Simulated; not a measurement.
# Rb2HgSbF6 (Fm-3m): single point from a Python script

What energy and properties does Rb2HgSbF6 (Fm-3m) have at the given structure? The task is a single point, for Rb2HgSbF6 (Fm-3m).

Program: an electronic-structure code through its Python package. Level of theory: DFT r2SCAN, plane waves, PAW. These are calculated values, not measurements.

**1. The structure**

It takes space group Fm-3m (No. 225, cubic). Conventional cell: a = 9.772 Å, b = 9.772 Å, c = 9.772 Å, α = 90.00°, β = 90.00°, γ = 90.00°. Rb (site symmetry -43m) is surrounded by 12 F at 3.47 Å. Around Hg (site symmetry m-3m) lie 6 F at 2.79 Å. Sb (site symmetry m-3m) is surrounded by 6 F at 2.10 Å. Around F (site symmetry 4mm) lie 1 Sb at 2.10 Å and 1 Hg at 2.79 Å.

The script holds or builds the structure itself.

**2. Script**

The input, scf.py:

```python
"""Self-consistent field of Rb2HgSbF6 at the given structure."""

import logging
import sys

import dft
import matplotlib.pyplot as plt
import numpy as np
from pymatgen.core import Lattice, Structure
from pymatgen.io.ase import AseAtomsAdaptor

logging.basicConfig(stream=sys.stdout, format="%(levelname)s:%(name)s:%(message)s")
log = logging.getLogger("rb2hgsbf6")
log.setLevel(logging.INFO)


def main() -> None:
    pmg_structure = Structure(
        Lattice([(0.0, 4.88617, 4.88617), (4.88617, 0.0, 4.88617), (4.88617, 4.88617, 0.0)]),
        ["Rb", "Rb", "Hg", "Sb", "F", "F", "F", "F", "F", "F"],
        [
            (0.75, 0.75, 0.75),
            (0.25, 0.25, 0.25),
            (0.5, 0.5, 0.5),
            (0.0, 0.0, 0.0),
            (0.7855, 0.2145, 0.2145),
            (0.2145, 0.2145, 0.7855),
            (0.2145, 0.7855, 0.7855),
            (0.2145, 0.7855, 0.2145),
            (0.7855, 0.2145, 0.7855),
            (0.7855, 0.7855, 0.2145),
        ],
    )
    system = dft.Crystal.from_ase(AseAtomsAdaptor.get_atoms(pmg_structure))

    # functional, basis and sampling
    calc = (
        system.calculation()
        .functional("r2SCAN")
        .kpoints(4, center="gamma")
        .occupations("cold", width=0.1)
        .compute(density_of_states={"energy_step": 0.1, "projected": True}, band_table=True, forces=True)
    )
    result = calc.run(threads=1, pin="off")
    data = result.report

    n_atoms = len(data["lattice"]["sites"])
    print("F =", round(data["free_energy_ev"], 4), "eV for", n_atoms, "atoms")
    print("E(sigma -> 0) =", round(data["energy_sigma0_ev"], 4), "eV, TS =", round(data["entropy_ts_ev"], 5), "eV")
    print("closed by", data["closed_by"], "after", data["n_iterations"], "iterations")

    dos = result.density_of_states()
    energy = np.asarray(dos.energies_ev) - dos.fermi_ev
    projected = result.projected_density_of_states()
    fig, ax = plt.subplots(figsize=(5, 3.4))
    for name in sorted({site.species for site in projected.sites}):
        curve = sum(np.sum(part.g_bin_mean_per_ev, axis=0) for site in projected.sites if site.species == name for shell in site.shells for part in shell.curves)
        ax.plot(energy, curve, label=name)
        window = (energy > -4) & (energy <= 0)
        log.info(f"{name}: {curve[window].sum() * (energy[1] - energy[0]):.3f} projected states in the 4 eV under E_F")
    ax.set(xlim=(-8, 6), xlabel="E - E_F (eV)", ylabel="states/eV")
    ax.legend()
    fig.savefig("pdos.png", dpi=100)

    edges = data.get("band_edges_ev")
    if edges:
        log.info(f"band edges on the mesh: {edges[0]:.3f} and {edges[1]:.3f} eV, gap {edges[1] - edges[0]:.3f} eV")
    else:
        print("no band edges reported (a metal, or a gap too narrow for this smearing); Fermi level", round(data["fermi_energy_ev"], 3), "eV")

    # forces, one row an atom
    log.info("forces (eV/A)")
    for site, force in zip(result.lattice.sites, data["forces_ev_ang"]):
        log.info(f"  {site.symbol:2s} {force[0]:9.4f} {force[1]:9.4f} {force[2]:9.4f}")


if __name__ == "__main__":
    main()
```

**3. Launch**

Launch:

```
$ python scf.py
```

What it wrote:

```text
DeckWarning: basis.ecutwfc = 500 eV, auto-derived from the records' recommended cutoffs: set by Rb (their level for a meta-GGA)
F = -31747.1195 eV for 10 atoms
E(sigma -> 0) = -31747.1164 eV, TS = 0.00943 eV
closed by deck_thresholds after 11 iterations
INFO:rb2hgsbf6:F: 0.854 projected states in the 4 eV under E_F
INFO:rb2hgsbf6:Hg: 1.428 projected states in the 4 eV under E_F
INFO:rb2hgsbf6:Rb: 0.158 projected states in the 4 eV under E_F
INFO:rb2hgsbf6:Sb: 0.549 projected states in the 4 eV under E_F
no band edges reported (a metal, or a gap too narrow for this smearing); Fermi level 4.252 eV
INFO:rb2hgsbf6:forces (eV/A)
INFO:rb2hgsbf6:  Rb   -0.0000    0.0000   -0.0000
INFO:rb2hgsbf6:  Rb    0.0000    0.0000   -0.0000
INFO:rb2hgsbf6:  Hg    0.0000   -0.0000   -0.0000
INFO:rb2hgsbf6:  Sb   -0.0000    0.0000   -0.0000
INFO:rb2hgsbf6:  F    -0.3305    0.0000    0.0000
INFO:rb2hgsbf6:  F    -0.0000   -0.0000   -0.3305
INFO:rb2hgsbf6:  F     0.3305   -0.0000    0.0000
INFO:rb2hgsbf6:  F    -0.0000   -0.3305    0.0000
INFO:rb2hgsbf6:  F     0.0000    0.3305   -0.0000
INFO:rb2hgsbf6:  F    -0.0000   -0.0000    0.3305
```

(Warnings from the package without file and line.)

Run time: 28 s. Hardware: 1 thread of Arm Neoverse V2, shared host; peak memory 1.4 GiB.

**4. Size and end state of the run**

From the engine's report, whether the script printed it or not:

| item | value |
| --- | --- |
| SCF cycles in all | 11 |
| k-points solved | 8 |
| plane waves | 5961 |
| bands | 58 |
| valence electrons | 95 |
| free energy (eV) | -31747.11954 |
| Fermi level (eV) | 4.252 |

**5. Density of states**

From dos.tsv among the run's results, states per cell in windows of 2 eV from the Fermi level (on a coarse mesh the curve is spiky, and it ends where the bands solved end):

| from | to | states |
| --- | --- | --- |
| -10 | -8 | 0.00 |
| -8 | -6 | 6.00 |
| -6 | -4 | 38.00 |
| -4 | -2 | 0.06 |
| -2 | 0 | 2.95 |
| 0 | 2 | 0.98 |
| 2 | 4 | 1.56 |
| 4 | 6 | 9.58 |
| 6 | 8 | 8.86 |

**6. The command-line twin**

Run from a file, the same calculation prints its log.

The input, input.yaml:

```yaml
crystal:
  lattice:
    - [0.0, 4.88617, 4.88617]
    - [4.88617, 0.0, 4.88617]
    - [4.88617, 4.88617, 0.0]
  atoms:
    - { symbol: Rb, position: [0.75, 0.75, 0.75] }
    - { symbol: Rb, position: [0.25, 0.25, 0.25] }
    - { symbol: Hg, position: [0.5, 0.5, 0.5] }
    - { symbol: Sb, position: [0.0, 0.0, 0.0] }
    - { symbol: F, position: [0.7855, 0.2145, 0.2145] }
    - { symbol: F, position: [0.2145, 0.2145, 0.7855] }
    - { symbol: F, position: [0.2145, 0.7855, 0.7855] }
    - { symbol: F, position: [0.2145, 0.7855, 0.2145] }
    - { symbol: F, position: [0.7855, 0.2145, 0.7855] }
    - { symbol: F, position: [0.7855, 0.7855, 0.2145] }
kpoints:
  mp_grid: { grid: [4, 4, 4], shift: [0.0, 0.0, 0.0] }
hamiltonian:
  xc: r2scan
scf:
  occupations: { method: cold, width: 0.1 }
output:
  dos: { de: 0.1, projected: true }
  forces: true
  eigenvalues: true
```

Launch:

```
$ dft run input.yaml --threads 1 --pin off --max-ram 3072MiB --backend cpu --events-out ev --progress --plain --runs-dir out
```

What it wrote, cut to the lines that bear on the results:

```text
Warning: RAYON_NUM_THREADS=1 ignored (pool sized by the plan → 1); use --threads N
[...]
Pseudopotentials: kind: paw
Pseudopotential: Rb, paw, valence charge 9, recommended cutoff 500 eV (meta_gga), Rb.paw
Pseudopotential: Hg, paw, valence charge 20, recommended cutoff 500 eV (meta_gga), Hg.paw
Pseudopotential: Sb, paw, valence charge 15, recommended cutoff 500 eV (meta_gga), Sb.paw
Pseudopotential: F, paw, valence charge 7, recommended cutoff 500 eV (meta_gga), F.paw
Functional definition: r2SCAN
[...]
Crystal: 10 atoms, lattice volume = 233.311 Å³
Basis set: ecut = 500 eV, 5961 PW (Γ), exchange–correlation on 216×216×216 points (64 copies of the dense FFT grid, shifted against one another)
Bands: 58, of which v1, the nominal top of the filled ones, is band 48 counted from 1 (47 counted from 0)
Symmetry: 48 space group operations
[...]
SCF converged after 11 iterations
Stability not checked: this state was not tested for a lower state beside it, because cold or Methfessel-Paxton smearing, or corrected tetrahedra, fill the levels in a way that the test cannot read (fill_not_monotonic; see scf.lower_state_search)
Free energy (F): -31747.119544 eV
[...]
E sigma→0 (E₀):  -31747.116399 eV
Entropy (-TS):   -0.009434 eV (-0.943 meV/atom)
Fermi energy:    4.251943 eV
[...]
--- Forces (eV/Å), atoms counted from 1 ---
  atom   1  Rb    -0.00000000     0.00000000    -0.00000000
  atom   2  Rb     0.00000000     0.00000000    -0.00000000
  atom   3  Hg     0.00000000    -0.00000000    -0.00000000
  atom   4  Sb    -0.00000000     0.00000000    -0.00000000
  atom   5  F     -0.33049013     0.00000000     0.00000000
  atom   6  F     -0.00000000    -0.00000000    -0.33049013
  atom   7  F      0.33049013    -0.00000000     0.00000000
  atom   8  F     -0.00000000    -0.33049013     0.00000000
[...]
--- Band table (eV; the first three rows and the last of 8) ---
[...]
```

Wall time 27 s (1 thread of Arm Neoverse V2, shared host); peak memory 1.2 GiB.

Script and command line differ by 0.000 meV in the energy.

**7. Outcome**

| quantity | value |
| --- | --- |
| free energy | -31747.1195 eV (-3174.7120 eV/atom) |
| gap on the mesh | none |
| largest force | 0.330 eV/Å |

The mesh shows no gap. Forces reach 0.33 eV/Å, so the atoms aren't at rest. Caveats:
- The cell holds an odd number of electrons and is run without spin, so a magnetic state may lie lower.
- The mesh is modest for a metal, so energies can be off by several to tens of meV an atom and pressures by half a GPa or more; differences at equal mesh fare better.
- An absolute Fermi energy rests on an arbitrary zero of the periodic potential and has no direct meaning.
- Projections exist only for the shells that the potentials hold, some of them semicore, and samples at single energies can miss narrow peaks.
- The empty d shell of the heavier alkali and alkaline-earth atoms, which makes much of a conduction band, may have no channel.
- The structure comes from a database of computed cells and needn't be a stable or known phase.
- Levels are Kohn-Sham eigenvalues on this mesh, without spin-orbit coupling.
- The computed bands are complete only to about 6.7 eV above the Fermi level; beyond that the density of states is undercounted.
